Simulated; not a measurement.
MnCo:

```
CELL_PARAMETERS angstrom
2.85360 0.00000 0.00000
0.00000 2.85360 0.00000
0.00000 0.00000 2.85360
ATOMIC_POSITIONS crystal
Co 0.50000 0.50000 0.50000
Mn 0.00000 0.00000 0.00000
```

The cell comes from a database or a generator and needn't be the stable form of this composition.

Below is the output of the program for this cell. Logs are shortened: lines on timing, memory, paths and dates and some standing lists are left out, and cuts for length are marked.

```text
Warning: the band count 22 (scf.n_extra_bands) hosts the net moment |M| = 6.0000 μB (N_el = 32) but caps the reachable moment at 2·n_bands − N_el = 12.0000 μB, below the 23 bands that the automatic rule leaves for it — a moment growing past the seed, or the majority channel's smearing tail, pins there with fewer empty majority states than that count leaves; raise or omit scf.n_extra_bands unless the cap is intended
Warning: RAYON_NUM_THREADS=2 ignored (pool sized by the plan → 2); use --threads N
scf.n_extra_bands = 6 over 16 filled bands (N_el = 32.0): the run solves 22 bands
Engine: dft, aarch64-unknown-linux-gnu
Pseudopotentials: kind: paw
Pseudopotential: Co, paw, valence charge 17, recommended cutoff 420 eV (normal), Co.paw
Pseudopotential: Mn, paw, valence charge 15, recommended cutoff 420 eV (normal), Mn.paw
Functional definition: PBE
  parameter kappa = 0.804
  parameter beta = 0.06672455060314922
  exchange = pbe_x(kappa = kappa, mu = beta*pi^2/3)
  correlation = pbe_c(beta = beta)
Crystal: 2 atoms, lattice volume = 23.237 Å³
Basis set: ecut = 420 eV, 461 PW (Γ), exchange–correlation on 40×40×40 points (8 copies of the dense FFT grid, shifted against one another)
Bands: 22, of which v1, the nominal top of the filled ones, is band 16 counted from 1 (15 counted from 0)
Symmetry: 48 space group operations
Space group: Pm-3m (ITA 221), of the structure as read, at distance tolerance 2.9e-5 Å
Magnetic group: BNS 221.92 (UNI 1594), of the structure as read, at distance tolerance 2.9e-5 Å
k-points: 20 of 343
Non-local potential: Co, projectors of the file, l = 0: 3, l = 1: 2, l = 2: 3, l = 3: 1
Non-local potential: Mn, projectors of the file, l = 0: 3, l = 1: 2, l = 2: 3, l = 3: 1
PAW form: soft (Blöchl's): semilocal exchange-correlation on the pseudo side does not see the compensation charge
PAW one-centre angular grid: Co, 590 points (default); XC on 64 Gauss nodes
PAW one-centre angular grid: Mn, 590 points (default); XC on 64 Gauss nodes
Initial density: superposition of atomic densities (chi_scale 0.1, normalization cell)
[... 16 lines left out ...]
SCF iter  12: F=-9025.019696 eV  HF=-9025.019696 eV  |F-HF|=1.86e-8  |Δ(HF+E_count)|=   3.42e-9  Δρ=6.85e-6 (↑2.79e-6 ↓6.85e-6)  dr2=2.06e-8  dr2_m=9.07e-10  M=4.009 μB ∫|m|=4.157 μB  ethr=2.66e-10  ⟨swp⟩=5.0  Hψ=3286  notcnv=0
SCF 1 converged in 12 iterations: F = -9025.019696 eV  dr2 = 2.06e-8
  greatest PAW one-centre occupation: 1.001 electrons in one spin orbital (limit 2), on the Co atom at site 0 (counted from 0), in its partial waves of l = 1
NSCF: frozen V_eff on 86 k-points
SCF converged after 12 iterations
Magnetization: 4.0087 μB (18.0044 up, 13.9956 down)
Absolute magnetization: 4.1578 μB (∫|ρ↑−ρ↓|, with the PAW one-centre terms)
Spin contamination: 0.0932 ħ² per cell (⟨S²⟩ above its minimum at these occupations)
Per-site moments (μB) at R_I (Å): [(1.2242099309518923, 1.0194071630487007), (2.76434899579595, 1.0194071630487007)]
Free energy (F): -9025.019696 eV
Harris-Foulkes:  -9025.019696 eV  (|F-HF|=1.86e-8)
Internal energy: -9025.000237 eV  (E = F + TS)
E sigma→0 (E₀):  -9025.009966 eV
Entropy (-TS):   -0.019459 eV (-9.729 meV/atom)
Fermi energy:    17.898418 eV
--- Per-component energies (eV) ---
  E_band       = -444.567856
  E_kinetic    = 758.110858
  E_local      = -4598.154955  (includes V_loc(G=0)·N_el)
  E_nonlocal   = 695.909536
  E_hartree    = 1918.705931
  E_xc         = -273.086205
  E_vxc        = -351.228829  (∫ρ·V_xc dr)
  E_paw        = -2815.016285  (= ΣΔE_a)
  E_vpaw       = -786.620918  (= ΣTr[D̂ρ^β])
  E_aug_tail   = 0.000040  (compensation charges beyond the density's cutoff)
  E_ewald      = -4711.469156
  E_smearing   = -0.019459  (= −TS)
  E_closure    = 0.000000  (closes the sum)
  Σ components = -9025.019696   (vs F -9025.019696, Δ=0.00e0)
--- Forces (eV/Å), atoms counted from 1 ---
  atom   1  Co     0.00000000    -0.00000000     0.00000000
  atom   2  Mn    -0.00000000     0.00000000    -0.00000000
  max |Σ_I F_I| component: 5.77e-29 eV/Å
--- Stress (GPa, compression-positive) ---
       -0.175209       0.000000       0.000000
        0.000000      -0.175209       0.000000
        0.000000       0.000000      -0.175209
  P = ⅓ Tr σ = -0.1752 GPa (-1.752 kbar)
--- Band table (eV; the first three rows and the last of 40) ---
  k-point 0 ↑: bands = ["-77.6747", "-62.4669", "-40.9209", "-40.9209", "-40.9209", "-31.1521", "-31.1521", "-31.1521", "9.4109", "13.1581", "13.1581", "15.7762", "15.7762", "15.7762", "16.8969", "16.8969", "18.2103", "18.2103", "18.2103", "27.4406", "27.4406", "27.4406"]
  k-point 1 ↑: bands = ["-77.6741", "-62.4654", "-40.9277", "-40.9201", "-40.9201", "-31.1710", "-31.1511", "-31.1511", "9.8252", "13.3296", "13.3353", "15.7742", "15.7742", "15.8886", "16.7109", "16.9701", "17.8664", "17.8664", "18.0873", "25.1752", "28.2205", "28.2205"]
  k-point 2 ↑: bands = ["-77.6728", "-62.4620", "-40.9429", "-40.9183", "-40.9183", "-31.2134", "-31.1490", "-31.1490", "10.9848", "13.6732", "13.8374", "15.8171", "15.8171", "16.1868", "16.2042", "17.1418", "17.1418", "17.1674", "17.7478", "21.7388", "30.2319", "30.2319"]
  k-point 19 ↓: bands = ["-76.1429", "-59.3085", "-39.4680", "-39.4677", "-39.4677", "-28.1670", "-28.1670", "-28.1665", "15.4723", "15.6376", "15.6376", "16.1413", "16.3471", "16.3471", "18.8542", "18.8542", "20.6571", "20.6571", "24.4461", "26.1873", "26.1873", "27.5911"]
```

**Question.** What input gives this log?

**Answer.** Band structure with PBE, collinear spin, ferromagnetic start. The files as run (others can give the same):

input.yaml
```yaml
crystal:
  lattice:
    - [2.8536, 0.0, 0.0]
    - [0.0, 2.8536, 0.0]
    - [0.0, 0.0, 2.8536]
  atoms:
    - { symbol: Co, position: [0.5, 0.5, 0.5], spin: 2.0 }
    - { symbol: Mn, position: [0.0, 0.0, 0.0], spin: 4.0 }
hamiltonian:
  xc: pbe
  pseudopotentials: { kind: paw }
magnetization:
  spin_polarized: true
kpoints:
  mp_grid: { grid: [7, 7, 7] }
  band_path:
    path:
      - [[0.0, 0.0, 0.0], [0.0, 0.5, 0.0], [0.5, 0.5, 0.0], [0.0, 0.0, 0.0], [0.5, 0.5, 0.5], [0.0, 0.5, 0.0]]
      - [[0.5, 0.5, 0.0], [0.5, 0.5, 0.5]]
    npoints: 14
scf:
  occupations: { method: fermi_dirac, width: 0.05 }
  n_extra_bands: 6
output:
  forces: true
  stress: true
  eigenvalues: true
  fatbands: false
```

Potentials or basis: built-in PAW.
Launch:
```console
$ dft run input.yaml --threads 2 --pin off --max-ram 5632MiB --backend cpu --events-out ev --progress --plain --runs-dir out
```

Run time: the PBE band structure behind this (2 atoms in its input) took 2.6 s (wall time) on 2 threads of Arm Neoverse V2, with a peak memory of 0.31 GiB. The machine was shared, and the program was a development build.
